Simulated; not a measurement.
# Al2O3: freezing in a mode, part 2 of 2

This session takes Al2O3 and sets out to trace the energy along mode 23.

DFT LDA, scalar-relativistic, plane waves, PAW. The steps go on from the part before.

**8. At x = 0.175 Å**

input.yaml reads:

```yaml
crystal:
  lattice:
    - [-2.9882110586, 0.0, 0.0]
    - [0.0, 5.1757333772, 0.0]
    - [1.4941055293, -0.8626222295, -5.7179742698]
  atoms:
    - { symbol: Al, position: [0.7891547315, 0.5832253966, 0.578309463] }
    - { symbol: Al, position: [0.2897813988, 0.1097533134, 0.5795627976] }
    - { symbol: Al, position: [0.5407070668, 0.8433989076, 0.0814141335] }
    - { symbol: Al, position: [0.039317615, 0.349942653, 0.0786352301] }
    - { symbol: O, position: [0.545841504, 0.5210528061, 0.0916830079] }
    - { symbol: O, position: [0.0385737558, 0.0070856139, 0.0771475117] }
    - { symbol: O, position: [0.3600680086, 0.8041832904, 0.7201360173] }
    - { symbol: O, position: [0.8862583543, 0.2779254972, 0.7725167085] }
    - { symbol: O, position: [0.7197531692, 0.8823026127, 0.4395063383] }
    - { symbol: O, position: [0.1995474559, 0.4241309291, 0.3990949119] }
basis:
  ecutwfc: 420
kpoints:
  mp_grid: { grid: [8, 6, 8] }
hamiltonian:
  xc: lda
scf:
  occupations: { method: gaussian, width: 0.05 }
output:
  forces: true
  stress: true
  eigenvalues: true
```

Run with:

```bash
dft run input.yaml --threads 2 --pin off --max-ram 5120MiB --backend cpu --events-out ev --progress --plain --runs-dir out
```

What it wrote, shortened:

```text
[...]
SCF converged after 7 iterations
Free energy (F): -5396.990350 eV
[...]
E sigma→0 (E₀):  -5396.990350 eV
Fermi energy:    9.985900 eV
[...]
--- Forces (eV/Å), atoms counted from 1 ---
  atom   1  Al     0.00000000     2.57961994    -0.19471754
  atom   2  Al    -0.00000000    -2.70308594     0.07409902
  atom   3  Al     0.00000000     0.87556412     0.06811937
  atom   4  Al    -0.00000000    -0.55183667    -0.78167668
  atom   5  O     -0.00000000    -0.87400890     1.02178485
  atom   6  O      0.00000000     0.53183426    -0.98644524
  atom   7  O     -0.00000000    -2.46997601    -3.48724474
  atom   8  O      0.00000000     1.80626049     4.01080478
[...]
--- Stress (GPa, compression-positive) ---
        4.165918       0.000000       0.000000
        0.000000       1.580591       0.183398
        0.000000       0.183398       6.350009
  P = ⅓ Tr σ = 4.0322 GPa (40.322 kbar)
--- Band table (eV; the first three rows and the last of 114) ---
[...]
```

Run time: 11 s. Hardware: 2 threads of Oxide Virtual Turin-like (Zen 5), shared host; peak memory 0.53 GiB.

**9. At x = 0.125 Å**

input.yaml reads:

```yaml
crystal:
  lattice:
    - [-2.9882110586, 0.0, 0.0]
    - [0.0, 5.1757333772, 0.0]
    - [1.4941055293, -0.8626222295, -5.7179742698]
  atoms:
    - { symbol: Al, position: [0.7892442554, 0.587015099, 0.5784885108] }
    - { symbol: Al, position: [0.2896918749, 0.105963611, 0.5793837498] }
    - { symbol: Al, position: [0.5405085737, 0.8443337284, 0.0810171473] }
    - { symbol: Al, position: [0.0395161081, 0.3490078322, 0.0790322163] }
    - { symbol: O, position: [0.5448032542, 0.5190574929, 0.0896065085] }
    - { symbol: O, position: [0.0396120056, 0.0090809271, 0.0792240111] }
    - { symbol: O, position: [0.3638094866, 0.8004321771, 0.7276189732] }
    - { symbol: O, position: [0.8825168763, 0.2816766105, 0.7650337526] }
    - { symbol: O, position: [0.7168666387, 0.8882780865, 0.4337332774] }
    - { symbol: O, position: [0.2024339864, 0.4181554553, 0.4048679728] }
basis:
  ecutwfc: 420
kpoints:
  mp_grid: { grid: [8, 6, 8] }
hamiltonian:
  xc: lda
scf:
  occupations: { method: gaussian, width: 0.05 }
output:
  forces: true
  stress: true
  eigenvalues: true
```

Run with:

```bash
dft run input.yaml --threads 2 --pin off --max-ram 5120MiB --backend cpu --events-out ev --progress --plain --runs-dir out
```

What it wrote, shortened:

```text
Warning: RAYON_NUM_THREADS=2 ignored (pool sized by the plan → 2); use --threads N
[...]
Pseudopotentials: kind: paw
Pseudopotential: Al, paw, valence charge 3, recommended cutoff 420 eV (normal), Al.paw
Pseudopotential: O, paw, valence charge 6, recommended cutoff 420 eV (normal), O.paw
Functional definition: SPW92
[...]
Crystal: 10 atoms, lattice volume = 88.435 Å³
Basis set: ecut = 420 eV, 1687 PW (Γ)
Bands: 34, of which v1, the nominal top of the filled ones, is band 24 counted from 1 (23 counted from 0)
Symmetry: 2 space group operations
Space group: Cm (ITA 8), of the structure as read, at distance tolerance 4.5e-5 Å
k-points: 114 of 384 (time reversal used)
[...]
SCF iter   1: F=—  HF=-5397.886760 eV  |F-HF|=—  |Δ(HF+E_count)|=         —  Δρ=1.51e-2  dr2=1.80e-1  ethr=1.77e-3  ⟨swp⟩=7.1  Hψ=20715  notcnv=0  defer=80
[...]
SCF iter   7: F=-5397.831104 eV  HF=-5397.831104 eV  |F-HF|=3.64e-8  |Δ(HF+E_count)|=   3.06e-7  Δρ=9.97e-6  dr2=6.90e-8  ethr=2.08e-10  ⟨swp⟩=9.2  Hψ=19251  notcnv=0
[...]
SCF converged after 7 iterations
Free energy (F): -5397.831104 eV
[...]
E sigma→0 (E₀):  -5397.831104 eV
Fermi energy:    9.967964 eV
[...]
--- Forces (eV/Å), atoms counted from 1 ---
  atom   1  Al     0.00000000     1.89447587    -0.13072349
  atom   2  Al    -0.00000000    -1.95713463     0.06843295
  atom   3  Al     0.00000000     0.59639126     0.08835630
  atom   4  Al    -0.00000000    -0.43551821    -0.44532938
  atom   5  O     -0.00000000    -0.59288588     0.72344094
  atom   6  O      0.00000000     0.41892878    -0.70484733
  atom   7  O     -0.00000000    -1.70694014    -2.48960569
  atom   8  O      0.00000000     1.37015542     2.75141626
[...]
--- Stress (GPa, compression-positive) ---
        2.093599      -0.000000       0.000000
       -0.000000       0.775813       0.112098
        0.000000       0.112098       3.221959
  P = ⅓ Tr σ = 2.0305 GPa (20.305 kbar)
--- Band table (eV; the first three rows and the last of 114) ---
[...]
```

Wall time 8.1 s (2 threads of Oxide Virtual Turin-like (Zen 5), shared host); peak memory 0.53 GiB.

**10. Point x = 0.075 Å**

input.yaml reads:

```yaml
crystal:
  lattice:
    - [-2.9882110586, 0.0, 0.0]
    - [0.0, 5.1757333772, 0.0]
    - [1.4941055293, -0.8626222295, -5.7179742698]
  atoms:
    - { symbol: Al, position: [0.7893337793, 0.5908048014, 0.5786675586] }
    - { symbol: Al, position: [0.289602351, 0.1021739086, 0.579204702] }
    - { symbol: Al, position: [0.5403100806, 0.8452685491, 0.0806201611] }
    - { symbol: Al, position: [0.0397146012, 0.3480730115, 0.0794292025] }
    - { symbol: O, position: [0.5437650045, 0.5170621798, 0.087530009] }
    - { symbol: O, position: [0.0406502553, 0.0110762402, 0.0813005106] }
    - { symbol: O, position: [0.3675509645, 0.7966810638, 0.7351019291] }
    - { symbol: O, position: [0.8787753984, 0.2854277238, 0.7575507967] }
    - { symbol: O, position: [0.7139801082, 0.8942535603, 0.4279602165] }
    - { symbol: O, position: [0.2053205169, 0.4121799815, 0.4106410337] }
basis:
  ecutwfc: 420
kpoints:
  mp_grid: { grid: [8, 6, 8] }
hamiltonian:
  xc: lda
scf:
  occupations: { method: gaussian, width: 0.05 }
output:
  forces: true
  stress: true
  eigenvalues: true
```

Run with:

```bash
dft run input.yaml --threads 2 --pin off --max-ram 5120MiB --backend cpu --events-out ev --progress --plain --runs-dir out
```

What it wrote, shortened:

```text
[...]
SCF converged after 7 iterations
Free energy (F): -5398.388226 eV
[...]
E sigma→0 (E₀):  -5398.388226 eV
Fermi energy:    9.941802 eV
[...]
--- Forces (eV/Å), atoms counted from 1 ---
  atom   1  Al     0.00000000     1.15960306    -0.07257737
  atom   2  Al    -0.00000000    -1.18209001     0.04979747
  atom   3  Al     0.00000000     0.34027209     0.08225221
  atom   4  Al    -0.00000000    -0.28340408    -0.20893236
  atom   5  O     -0.00000000    -0.33622070     0.43072060
  atom   6  O      0.00000000     0.27382366    -0.42368618
  atom   7  O     -0.00000000    -0.98737874    -1.50249649
  atom   8  O      0.00000000     0.86663535     1.59548750
[...]
--- Stress (GPa, compression-positive) ---
        0.742953      -0.000000       0.000000
       -0.000000       0.268030       0.044691
        0.000000       0.044691       1.147271
  P = ⅓ Tr σ = 0.7194 GPa (7.194 kbar)
--- Band table (eV; the first three rows and the last of 114) ---
[...]
```

Run time: 8.2 s. Hardware: 2 threads of Oxide Virtual Turin-like (Zen 5), shared host; peak memory 0.53 GiB.

**11. Point x = 0.025 Å**

input.yaml reads:

```yaml
crystal:
  lattice:
    - [-2.9882110586, 0.0, 0.0]
    - [0.0, 5.1757333772, 0.0]
    - [1.4941055293, -0.8626222295, -5.7179742698]
  atoms:
    - { symbol: Al, position: [0.7894233032, 0.5945945038, 0.5788466064] }
    - { symbol: Al, position: [0.2895128271, 0.0983842062, 0.5790256542] }
    - { symbol: Al, position: [0.5401115875, 0.8462033699, 0.0802231749] }
    - { symbol: Al, position: [0.0399130943, 0.3471381907, 0.0798261887] }
    - { symbol: O, position: [0.5427267548, 0.5150668666, 0.0854535095] }
    - { symbol: O, position: [0.041688505, 0.0130715534, 0.0833770101] }
    - { symbol: O, position: [0.3712924425, 0.7929299505, 0.742584885] }
    - { symbol: O, position: [0.8750339204, 0.2891788371, 0.7500678408] }
    - { symbol: O, position: [0.7110935778, 0.900229034, 0.4221871556] }
    - { symbol: O, position: [0.2082070473, 0.4062045078, 0.4164140946] }
basis:
  ecutwfc: 420
kpoints:
  mp_grid: { grid: [8, 6, 8] }
hamiltonian:
  xc: lda
scf:
  occupations: { method: gaussian, width: 0.05 }
output:
  forces: true
  stress: true
  eigenvalues: true
```

Run with:

```bash
dft run input.yaml --threads 2 --pin off --max-ram 5120MiB --backend cpu --events-out ev --progress --plain --runs-dir out
```

What it wrote, shortened:

```text
[...]
SCF converged after 7 iterations
Free energy (F): -5398.665717 eV
[...]
E sigma→0 (E₀):  -5398.665717 eV
Fermi energy:    9.922860 eV
[...]
--- Forces (eV/Å), atoms counted from 1 ---
  atom   1  Al     0.00000000     0.39156472    -0.02204775
  atom   2  Al    -0.00000000    -0.39406655     0.01922703
  atom   3  Al     0.00000000     0.10740679     0.03921705
  atom   4  Al    -0.00000000    -0.10120547    -0.05303494
  atom   5  O     -0.00000000    -0.10531745     0.14275301
  atom   6  O      0.00000000     0.09851386    -0.14161289
  atom   7  O     -0.00000000    -0.31629185    -0.50742994
  atom   8  O      0.00000000     0.30288596     0.51740436
[...]
--- Stress (GPa, compression-positive) ---
        0.077594      -0.000000       0.000000
       -0.000000       0.022084       0.005304
        0.000000       0.005304       0.114311
  P = ⅓ Tr σ = 0.0713 GPa (0.713 kbar)
--- Band table (eV; the first three rows and the last of 114) ---
[...]
```

It took 7.6 s on 2 threads of Oxide Virtual Turin-like (Zen 5), shared host; peak memory 0.51 GiB.

**12. The scan collected**

All points in order; energies are free energies above the reference cell:

| x (Å) | ΔE (meV/cell) | force along the mode (eV/Å) | pressure (GPa) | gap on the mesh (eV) |
| --- | --- | --- | --- | --- |
| -0.200 | 2238.4 | 22.588 | 5.3 | 3.46 |
| -0.100 | 555.5 | 11.139 | 1.3 | 4.11 |
| 0.000 | 0.0 | 0.000 | 0.0 | 4.36 |
| 0.025 | 34.6 | -2.771 | 0.1 | 4.34 |
| 0.050 | 138.6 | -5.548 | 0.3 | 4.29 |
| 0.075 | 312.1 | -8.336 | 0.7 | 4.21 |
| 0.125 | 869.2 | -13.963 | 2.0 | 3.98 |
| 0.150 | 1253.9 | -16.811 | 2.9 | 3.83 |
| 0.175 | 1710.0 | -19.685 | 4.0 | 3.65 |

Not run, since symmetry makes them alike: 0.200 repeats -0.200, -0.150 repeats 0.150, 0.100 repeats -0.100, -0.050 repeats 0.050. Energy, pressure and gap are the same there.

**13. Outcome**

The summary covers parts 1 to 2.

| quantity | value |
| --- | --- |
| harmonic wavenumber of the mode | 638 cm⁻¹ |
| the same from the force at an amplitude of 0.025 Å | 638 cm⁻¹ |

**Reading.** The force at the smallest amplitude gives 638 cm⁻¹ against 638 cm⁻¹ from the phonon run, so the curve is close to a parabola there. No sampled point lies below the undisturbed cell. The gap on the mesh stays between 3.46 and 4.36 eV.
